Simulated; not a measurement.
# BN (cubic boron nitride): relaxing cell and atoms and elastic constants

The task, for BN (cubic boron nitride): 2 runs in a chain (relaxing cell and atoms and elastic constants).

Method: DFT PBEsol, scalar-relativistic, plane waves, PAW.

**Measured values to compare with.**

The values concern zinc-blende BN, $F\bar{4}3m$. X-ray diffraction on micron-sized single crystals at 295 K and ambient pressure gives $a = 3.6152 \pm 0.0002$ Å [1]. Powder diffraction on material grown at high pressure and temperature gives $3.616 \pm 0.002$ Å [2], in agreement. Zero-point motion expands this light, stiff lattice by roughly 0.01 Å, and warming to room temperature adds much less, so a static calculation should come out smaller by about that amount.

Compression of single crystals in a diamond anvil cell at 295 K, fitted with the Vinet form, gives $B_0 = 395 \pm 2$ GPa and $B_0' = 3.62 \pm 0.05$ [1]. These uncertainties belong to the fit; the absolute accuracy depends mainly on the ruby pressure standard, here the H2005 scale [1]. Brillouin scattering, quoted from earlier work, gives $400 \pm 20$ GPa [1], a looser check that is independent of that scale. Zero-point motion softens the crystal, so the static bulk modulus is higher by a few percent.

The zone-centre TO mode lies at $1053.93 \pm 0.10$ cm$^{-1}$ at room temperature, a Raman value quoted from earlier work [1]. A mixed-phase film about 20 nm thick on diamond shows it near 1053 cm$^{-1}$ [3]. The TO mode Grüneisen parameter, averaged over isotherms from 300 to 723 K, is $1.257 \pm 0.005$ [1].

Two energies associated with LO phonons are not zone-centre frequencies. Electron energy loss without momentum resolution gives 143 meV at room temperature [4]. Phonon replicas of the PF-1 defect emission at 150 K are spaced by $141 \pm 6$ meV, assigned to the LO mode with the help of a calculated phonon density of states [4]. The usual zone-centre LO energy is near 160 meV, so both are better compared with the density of states.

X-ray absorption peaks, quoted from earlier work, lie at 194.5 and 198.0 eV for the B K-edge and at 406.0, 409.0 and 411.0 eV for the N K-edge [2]. Their separations test a core-hole calculation more directly than the absolute energies, which also depend on edge alignment.

Sources

[1] "Equation of state of cubic boron nitride at high pressures and temperatures" (2007, arXiv:cond-mat/0702656)
[2] "Cubic boron nitride: an experimental and theoretical ELNES study" (2001, arXiv:cond-mat/0101290)
[3] "Structural, optical, and thermal properties of BN thin films grown on diamond via pulsed laser deposition" (2023, arXiv:2305.13306)
[4] "Cubic BN optical gap and intragap optically active defects" (2018, arXiv:1806.11446)

Compared below:

“Effect of nanostructuration on compressibility of cubic BN”, 2012, arxiv:1208.3664 quotes, for a bulk crystal of BN at 300 K: bulk modulus 395 ± 2 GPa.

“Equation of state of cubic boron nitride at high pressures and temperatures”, 2007, arxiv:cond-mat/0702656 reports, for a bulk crystal of BN at 295 K: lattice constant a 3.6152 ± 0.0002 Å.

The results are compared with them further down.

### Step 1. The system as given

The structure is cubic, space group F-43m (No. 216). Conventional cell: a = 3.615 Å, b = 3.615 Å, c = 3.615 Å, α = 90.00°, β = 90.00°, γ = 90.00°. B (site symmetry -43m) is surrounded by 4 N at 1.57 Å. Around N (site symmetry -43m) lie 4 B at 1.57 Å.

As a file:

```
CELL_PARAMETERS angstrom
0.00000 1.80750 1.80750
1.80750 0.00000 1.80750
1.80750 1.80750 0.00000
ATOMIC_POSITIONS crystal
B 0.00000 0.00000 0.00000
N 0.25000 0.25000 0.25000
```

### Step 2. Relaxing cell and atoms: BN (cubic boron nitride), no spin

File input.yaml:

```yaml
crystal:
  lattice:
    - [0.0, 1.8075, 1.8075]
    - [1.8075, 0.0, 1.8075]
    - [1.8075, 1.8075, 0.0]
  atoms:
    - { symbol: B, position: [0.0, 0.0, 0.0] }
    - { symbol: "N", position: [0.25, 0.25, 0.25] }
scf:
  occupations: { method: fixed }
output:
  forces: true
  stress: true
  eigenvalues: true
  write_density: true
  write_potential: true
  elf: true
  volumetric_format: npy
hamiltonian:
  xc: pbesol
kpoints:
  mp_grid: { grid: [10, 10, 10] }
basis:
  ecutwfc: 600
relax:
  f_tol: 0.002
  max_steps: 60
  cell: { stress_tol: 0.01 }
```

Command:

```
$ dft run input.yaml --threads 4 --pin off --max-ram 9216MiB --backend cpu --events-out ev --progress --plain --runs-dir out
```

Standard output:

```text
Warning: RAYON_NUM_THREADS=4 ignored (pool sized by the plan → 4); use --threads N
Engine: dft, x86_64-unknown-linux-gnu
Pseudopotentials: kind: paw
Pseudopotential: B, paw, valence charge 3, recommended cutoff 420 eV (normal), B.paw
Pseudopotential: N, paw, valence charge 5, recommended cutoff 420 eV (normal), N.paw
Functional definition: PBEsol
  exchange = pbesol_x
  correlation = pbesol_c
Crystal: 2 atoms, lattice volume = 11.810 Å³
Basis set: ecut = 600 eV, 411 PW (Γ), exchange–correlation on 48×48×48 points (8 copies of the dense FFT grid, shifted against one another)
Bands: 8, of which v1, the nominal top of the filled ones, is band 4 counted from 1 (3 counted from 0)
Symmetry: 24 space group operations
Space group: F-43m (ITA 216), of the structure as read, at distance tolerance 2.3e-5 Å
k-points: 47 of 1000 (time reversal used)
Non-local potential: B, projectors of the file, l = 0: 2, l = 1: 2, l = 2: 1
Non-local potential: N, projectors of the file, l = 0: 2, l = 1: 2, l = 2: 1
PAW form: soft (Blöchl's): semilocal exchange-correlation on the pseudo side does not see the compensation charge
PAW frozen core: B, regenerated for the run's functional, and the local potential with it (the file was generated under x = pbe(κ = 0.804, μ = 0.2195149727645171), c = pbe(β = 0.06672455060314922))
PAW frozen core: N, regenerated for the run's functional, and the local potential with it (the file was generated under x = pbe(κ = 0.804, μ = 0.2195149727645171), c = pbe(β = 0.06672455060314922))
PAW one-centre angular grid: B, 110 points (default); XC on 64 Gauss nodes
PAW one-centre angular grid: N, 110 points (default); XC on 64 Gauss nodes
Initial density: superposition of atomic densities (neutral atoms: chi_scale 0, normalization atom), corrected by the library's trained network
Initial wavefunctions: pseudopotential atomic-orbital guess
Functional: x = pbesol(κ = 0.804, μ = 0.12345679012345678), c = pbesol(β = 0.046)
SCF iter   1: F=—  HF=-533.845020 eV  |F-HF|=—  |Δ(HF+E_count)|=         —  Δρ=8.79e-3  dr2=7.02e-3  ethr=1.77e-3  ⟨swp⟩=3.9  Hψ=2153  notcnv=0  defer=72
preconditioner: auto → none  [insulator: Δε(μ)=4.209 eV  Ē_g=19.920 eV  n_scr=0 (ndim 8)  ℏωp=30.6 eV  f_vac=0.000  ε∞_Penn≈3.4]
SCF iter   2: F=—  HF=-533.842950 eV  |F-HF|=—  |Δ(HF+E_count)|=   2.07e-3  Δρ=2.59e-3  dr2=5.67e-4  ethr=8.77e-5  ⟨swp⟩=2.3  Hψ=892  notcnv=0  defer=87
SCF iter   3: F=—  HF=-533.842784 eV  |F-HF|=—  |Δ(HF+E_count)|=   1.66e-4  Δρ=9.10e-4  dr2=6.21e-5  ethr=7.09e-6  ⟨swp⟩=3.0  Hψ=647  notcnv=0  defer=87
SCF iter   4: F=—  HF=-533.842773 eV  |F-HF|=—  |Δ(HF+E_count)|=   1.10e-5  Δρ=1.82e-4  dr2=1.79e-6  ethr=7.76e-7  ⟨swp⟩=2.0  Hψ=550  notcnv=0  defer=4
iter 5 did not close the SCF: its close was put off for the readings that it lacked (scf_convergence_deferred on its scf_iter line)
SCF iter   5: F=-533.842773 eV  HF=-533.842773 eV  |F-HF|=1.13e-9  |Δ(HF+E_count)|=   4.70e-8  Δρ=1.28e-5  dr2=7.59e-9  ethr=2.24e-8  ⟨swp⟩=2.0  Hψ=537  notcnv=0  defer=17
SCF iter   6: F=-533.842773 eV  HF=-533.842773 eV  |F-HF|=2.73e-11  |Δ(HF+E_count)|=   2.41e-9  Δρ=1.05e-6  dr2=2.79e-11  ethr=9.49e-11  ⟨swp⟩=6.5  Hψ=2371  notcnv=0
SCF 1 converged in 6 iterations: F = -533.842773 eV  dr2 = 2.79e-11
relax step   1: F+E_penalty+E_count = -533.84277329 eV  Δ(F+E_penalty+E_count) = +0.000e0 eV  max|allowed force component| = 4.256e-16 eV/Å  Δτ_max = 0.0000 Å  P = -2.917 GPa  Ω = 11.810 Å³  (6 SCF iters, dr2 threshold 1.00e-7 eV, accepted)
Crystal: 2 atoms, lattice volume = 11.759 Å³
Basis set: ecut = 600 eV, 387 PW (Γ), exchange–correlation on 48×48×48 points (8 copies of the dense FFT grid, shifted against one another)
Initial density: handed on by an earlier stage of this run
Initial wavefunctions: those handed on with the density
iter 1 solved again at ethr=1.50e-6 eV; its pass at ethr=3.10e-3 eV (dr2=1.20e-4 eV) is discarded
SCF iter   1: F=—  HF=-533.843500 eV  |F-HF|=—  |Δ(HF+E_count)|=         —  Δρ=1.08e-3  dr2=1.18e-4  ethr=1.50e-6  ⟨swp⟩=1.0  Hψ=2386  notcnv=0
preconditioner: auto → none  [insulator: Δε(μ)=4.302 eV  Ē_g=20.008 eV  n_scr=0 (ndim 8)  ℏωp=30.6 eV  f_vac=0.000  ε∞_Penn≈3.3]
SCF iter   2: F=—  HF=-533.843465 eV  |F-HF|=—  |Δ(HF+E_count)|=   3.50e-5  Δρ=3.99e-4  dr2=1.39e-5  ethr=1.47e-6  ⟨swp⟩=2.4  Hψ=574  notcnv=0  defer=62
SCF iter   3: F=—  HF=-533.843461 eV  |F-HF|=—  |Δ(HF+E_count)|=   3.51e-6  Δρ=1.33e-4  dr2=1.83e-6  ethr=1.74e-7  ⟨swp⟩=2.0  Hψ=532  notcnv=0  defer=34
SCF iter   4: F=-533.843461 eV  HF=-533.843461 eV  |F-HF|=6.16e-9  |Δ(HF+E_count)|=   3.40e-7  Δρ=1.93e-5  dr2=1.49e-8  ethr=2.50e-9  ⟨swp⟩=7.8  Hψ=2663  notcnv=0
SCF 2 converged in 4 iterations: F = -533.843461 eV  dr2 = 1.49e-8
relax step   2: F+E_penalty+E_count = -533.84346106 eV  Δ(F+E_penalty+E_count) = -6.878e-4 eV  max|allowed force component| = 1.220e-16 eV/Å  Δτ_max = 0.0000 Å  P = -1.255 GPa  Ω = 11.759 Å³  energy of the carried Pulay correction = +1.296e-5 eV  (4 SCF iters, dr2 threshold 2.00e-7 eV, accepted)
Crystal: 2 atoms, lattice volume = 11.720 Å³
iter 1 solved again at ethr=8.57e-7 eV; its pass at ethr=3.10e-3 eV (dr2=6.85e-5 eV) is discarded
SCF iter   1: F=—  HF=-533.843644 eV  |F-HF|=—  |Δ(HF+E_count)|=         —  Δρ=8.12e-4  dr2=6.71e-5  ethr=8.57e-7  ⟨swp⟩=1.0  Hψ=2388  notcnv=0
preconditioner: auto → none  [insulator: Δε(μ)=4.303 eV  Ē_g=20.054 eV  n_scr=0 (ndim 8)  ℏωp=30.7 eV  f_vac=0.000  ε∞_Penn≈3.3]
SCF iter   2: F=—  HF=-533.843624 eV  |F-HF|=—  |Δ(HF+E_count)|=   1.96e-5  Δρ=3.04e-4  dr2=8.00e-6  ethr=8.38e-7  ⟨swp⟩=2.3  Hψ=565  notcnv=0  defer=3
SCF iter   3: F=—  HF=-533.843622 eV  |F-HF|=—  |Δ(HF+E_count)|=   1.92e-6  Δρ=1.02e-4  dr2=1.06e-6  ethr=1.00e-7  ⟨swp⟩=2.0  Hψ=522  notcnv=0
SCF iter   4: F=-533.843622 eV  HF=-533.843622 eV  |F-HF|=3.90e-9  |Δ(HF+E_count)|=   1.75e-7  Δρ=1.50e-5  dr2=8.89e-9  ethr=2.50e-9  ⟨swp⟩=9.7  Hψ=2648  notcnv=0
SCF 3 converged in 4 iterations: F = -533.843622 eV  dr2 = 8.89e-9
relax step   3: F+E_penalty+E_count = -533.84362196 eV  Δ(F+E_penalty+E_count) = -1.609e-4 eV  max|allowed force component| = 1.515e-16 eV/Å  Δτ_max = 0.0000 Å  P = +0.012 GPa  Ω = 11.720 Å³  energy of the carried Pulay correction = +2.273e-5 eV  (4 SCF iters, dr2 threshold 2.00e-7 eV, accepted)
iter 1 solved again at ethr=1.79e-10 eV; its pass at ethr=3.10e-3 eV (dr2=1.43e-8 eV) is discarded
SCF iter   1: F=—  HF=-533.843622 eV  |F-HF|=—  |Δ(HF+E_count)|=         —  Δρ=1.79e-5  dr2=1.41e-8  ethr=1.79e-10  ⟨swp⟩=1.0  Hψ=2394  notcnv=0
preconditioner: auto → none  [insulator: Δε(μ)=4.297 eV  Ē_g=20.053 eV  n_scr=0 (ndim 8)  ℏωp=30.7 eV  f_vac=0.000  ε∞_Penn≈3.3]
SCF iter   2: F=—  HF=-533.843622 eV  |F-HF|=—  |Δ(HF+E_count)|=   3.92e-8  Δρ=6.91e-6  dr2=2.27e-9  ethr=1.77e-10  ⟨swp⟩=2.0  Hψ=524  notcnv=0
SCF iter   3: F=—  HF=-533.843622 eV  |F-HF|=—  |Δ(HF+E_count)|=  5.16e-10  Δρ=2.80e-6  dr2=4.27e-10  ethr=2.84e-11  ⟨swp⟩=2.1  Hψ=557  notcnv=0
SCF iter   4: F=-533.843622 eV  HF=-533.843622 eV  |F-HF|=6.82e-12  |Δ(HF+E_count)|=  6.48e-12  Δρ=3.83e-7  dr2=1.07e-11  ethr=4.22e-12  ⟨swp⟩=5.8  Hψ=1382  notcnv=0
SCF 4 converged in 4 iterations: F = -533.843622 eV  dr2 = 1.07e-11
relax step   4: F+E_penalty+E_count = -533.84362188 eV  Δ(F+E_penalty+E_count) = +7.873e-8 eV  max|allowed force component| = 1.498e-16 eV/Å  Δτ_max = 0.0000 Å  P = -0.001 GPa  Ω = 11.720 Å³  energy of the carried Pulay correction = +2.264e-5 eV  (4 SCF iters, dr2 threshold 3.37e-10 eV, accepted)
Initial wavefunctions: pseudopotential atomic-orbital guess (no wavefunctions were taken with the density)
iter 1 solved again at ethr=5.55e-9 eV; its pass at ethr=3.10e-3 eV (dr2=4.44e-7 eV) is discarded
SCF iter   1: F=—  HF=-533.843596 eV  |F-HF|=—  |Δ(HF+E_count)|=         —  Δρ=1.20e-5  dr2=1.24e-9  ethr=5.55e-9  ⟨swp⟩=3.0  Hψ=3241  notcnv=0  defer=73
SCF iter   2: F=—  HF=-533.843596 eV  |F-HF|=—  |Δ(HF+E_count)|=   4.33e-8  Δρ=6.03e-6  dr2=3.19e-10  ethr=1.55e-11  ⟨swp⟩=2.3  Hψ=538  notcnv=0  defer=73
SCF iter   3: F=—  HF=-533.843596 eV  |F-HF|=—  |Δ(HF+E_count)|=   1.16e-9  Δρ=7.44e-7  dr2=4.83e-11  ethr=3.99e-12  ⟨swp⟩=2.1  Hψ=569  notcnv=0  defer=73
SCF iter   4: F=-533.843596 eV  HF=-533.843596 eV  |F-HF|=1.14e-13  |Δ(HF+E_count)|=  1.30e-11  Δρ=8.01e-8  dr2=1.65e-13  ethr=1.00e-12  ⟨swp⟩=6.2  Hψ=2239  notcnv=0
SCF 5 converged in 4 iterations: F = -533.843596 eV  dr2 = 1.65e-13
relax step   5: F+E_penalty+E_count = -533.84359637 eV  Δ(F+E_penalty+E_count) = +2.551e-5 eV  max|allowed force component| = 1.185e-16 eV/Å  Δτ_max = 0.0000 Å  P = +0.000 GPa  Ω = 11.720 Å³  stress off target by 1.27e-4 GPa  SCF on the basis re-selected at this cell (its energy is not comparable with the rows above)  (4 SCF iters)
basis re-selected at this cell: Δ(F+E_penalty+E_count) = +2.551e-5 eV, ΔP = +0.001 GPa vs the last step (what re-selecting the basis moved, of the pressure what is left beyond the Pulay correction that the steps carried, after the strain that the cell walked since its last selection, with what the two solves' SCF thresholds leave and, on support functions, any second-order correction that the steps lacked; it is no measure of the basis error at this ecutwfc). This SCF's stress stands 1.27e-4 GPa from its target on what of the cell is left free (relax.cell.stress_tol is 1.00e-2 GPa) and its largest allowed force component is 1.19e-16 eV/Å (relax.f_tol is 2.00e-3 eV/Å): within both
SCF converged after 4 iterations
Free energy (F): -533.843596 eV
Harris-Foulkes:  -533.843596 eV  (|F-HF|=1.14e-13)
Internal energy: -533.843596 eV  (E = F + TS)
E sigma→0 (E₀):  -533.843596 eV
Fermi energy:    11.259303 eV
--- Per-component energies (eV) ---
  E_band       = 26.592502
  E_kinetic    = 185.313529
  E_local      = -173.642812  (includes V_loc(G=0)·N_el)
  E_nonlocal   = 56.879589
  E_hartree    = 48.238427
  E_xc         = -92.753846
  E_vxc        = -115.796303  (∫ρ·V_xc dr)
  E_paw        = -198.620014  (= ΣΔE_a)
  E_vpaw       = -22.638367  (= ΣTr[D̂ρ^β])
  E_aug_tail   = 0.000012  (compensation charges beyond the density's cutoff)
  E_ewald      = -359.301291
  E_core_change = 0.042810  (= ΣΔE_core)
  E_smearing   = -0.000000  (= −TS)
  E_closure    = 0.000000  (closes the sum)
  Σ components = -533.843596   (vs F -533.843596, Δ=0.00e0)
--- Forces (eV/Å), atoms counted from 1 ---
  atom   1  B      0.00000000    -0.00000000    -0.00000000
  atom   2  N     -0.00000000    -0.00000000    -0.00000000
  max |Σ_I F_I| component: 2.44e-16 eV/Å
--- Stress (GPa, compression-positive) ---
        0.000127      -0.000000      -0.000000
       -0.000000       0.000127       0.000000
       -0.000000       0.000000       0.000127
  P = ⅓ Tr σ = 0.0001 GPa (0.001 kbar)
--- Band table (eV; the first three rows and the last of 47) ---
  k-point 0: bands = ["-9.0809", "11.2593", "11.2593", "11.2593", "20.0648", "20.0648", "20.0648", "21.6246"]
  k-point 1: bands = ["-8.8350", "9.9738", "11.0012", "11.0012", "20.3363", "20.4529", "20.4529", "22.4285"]
  k-point 2: bands = ["-8.1103", "7.2277", "10.4222", "10.4222", "20.7220", "21.2523", "21.2523", "24.0796"]
  k-point 46: bands = ["-3.0911", "3.2786", "4.5662", "4.7600", "19.9049", "24.2317", "25.4081", "27.3112"]
--- Relaxed structure (4 steps of the walk, 4 accepted, 1 SCFs on fresh bases) ---
  F+E_penalty+E_count = -533.84359637 eV   max|allowed force component| = 1.185e-16 eV/Å   (the final SCF, on the basis selected at the relaxed cell)
  cell:  # Å, volume = 11.7202 Å³
    - [-1.3932657902448918e-35, 1.8028887442676533, 1.8028887442676533]
    - [1.8028887442676533, 6.930502116618142e-34, 1.8028887442676533]
    - [1.8028887442676533, 1.8028887442676533, 1.1082434171547907e-33]
  atoms:
    - { symbol: B, position: [-1.7647698314751642e-34, 2.6971010631978924e-34, 2.097745271376138e-34] }
    - { symbol: N, position: [0.24999999999999997, 0.24999999999999997, 0.24999999999999997] }
```

Run time: 1.4 s. Hardware: 4 threads of Intel Xeon 6975P-C (Granite Rapids), shared host; peak memory 0.33 GiB.

Step by step:

```
step  energy from step 1 (eV/cell)  largest force component (eV/Å)  pressure (GPa)  volume (Å³)
   1                        0.0000                          0.0000           -2.92        11.81
   2                       -0.0007                          0.0000           -1.25        11.76
   3                       -0.0008                          0.0000            0.01        11.72
   4                       -0.0008                          0.0000            0.00        11.72
   5                       -0.0008                          0.0000            0.00        11.72
```

Step 1 is the start. Step 5 repeats the geometry before it on a plane-wave basis chosen anew for that cell, so its energy need not be comparable with the rows above.

Lengths and angles in the start's conventional setting:

|  | before | after | change |
| --- | --- | --- | --- |
| a (Å) | 3.615 | 3.606 | -0.3 % |
| b (Å) | 3.615 | 3.606 | -0.3 % |
| c (Å) | 3.615 | 3.606 | -0.3 % |
| volume (Å³/atom) | 5.91 | 5.86 | -0.8 % |
| shortest distance (Å) | 1.565 | 1.561 | -0.3 % |
| space group (0.01 Å) | F-43m | F-43m | same |

Forces and stress were held to the start's 24 operations: a distortion of lower symmetry was not tested.

The maps below are laid out on this run's own conventional cell (a, b, c = 3.606, 3.606, 3.606 Å).

Density in a lattice plane of the grid's cell (edges 3.61 and 3.61 Å, at 0.000 of the third edge), which holds B.

Ten even steps from ' ' (0.09 e/Å³) to '@' (0.72 e/Å³):
```
==**%%@@%%**++--::..          ..::--++**%%@@%%**
%%@@@@@@@@##++==::....      ....::==++##@@@@@@@@
%%@@@@@@%%##**++==--::......::--==++**##%%@@@@@@
########%%####**++==----::----==++**####%%######
==++++****######****++++==++++****######****++++
::----==++**####%%##############%%####**++==----
....::--==++**##%%@@@@@@%%@@@@@@%%##**++==--::..
    ....::==++##@@@@@@@@%%@@@@@@@@##++==::....  
      ..::--++**%%@@%%**==**%%@@%%**++--::..    
      ....--==**%%%%##==..==##%%%%**==--....    
      ..::--++**%%@@%%**==**%%@@%%**++--::..    
    ....::==++##@@@@@@@@%%@@@@@@@@##++==::....  
....::--==++**##%%@@@@@@%%@@@@@@%%##**++==--::..
::----==++**####%%##############%%####**++==----
==++++****######****++++==++++****######****++++
########%%####**++==----::----==++**####%%######
%%@@@@@@%%##**++==--::......::--==++**##%%@@@@@@
%%@@@@@@@@##++==::....      ....::==++##@@@@@@@@
==**%%@@%%**++--::..          ..::--++**%%@@%%**
..==##%%%%**==--....          ....--==**%%%%##==
```
Columns run along the first of these edges and rows up along the second, over one cell in 24 and 20 even steps from the bottom left corner. Atoms in the plane (fractional): B at (0.00, 0.00), B at (0.50, 0.50).

ELF in the same plane.

Ten even steps from '0' (0.00) to '9' (0.67):
```
002466532100000123566420
125788653210001235688752
457999865321112356899975
567999987543234578999976
446789998764446789998764
234578999976567999987543
112356899975457999865321
001235688753135788653210
000123566420002466532100
000012455310001255421000
000123566420002466532100
001235688752125788653210
112356899975457999865321
234578999976567999987543
446789998764446789998764
567999987543234578999976
457999865321112356899975
135788653210001235688753
002466532100000123566420
001255421000000012455310
```
Columns run along the first of these edges and rows up along the second, over one cell in 24 and 20 even steps from the bottom left corner. Atoms in the plane (fractional): B at (0.00, 0.00), B at (0.50, 0.50).

Both are smooth fields of the valence electrons: close to the nuclei they are not physical.

The highest ELF values outside the cores: 0.92 on the B–N line, 0.7 Å from B.

(Part 1 of 2 ends here.)
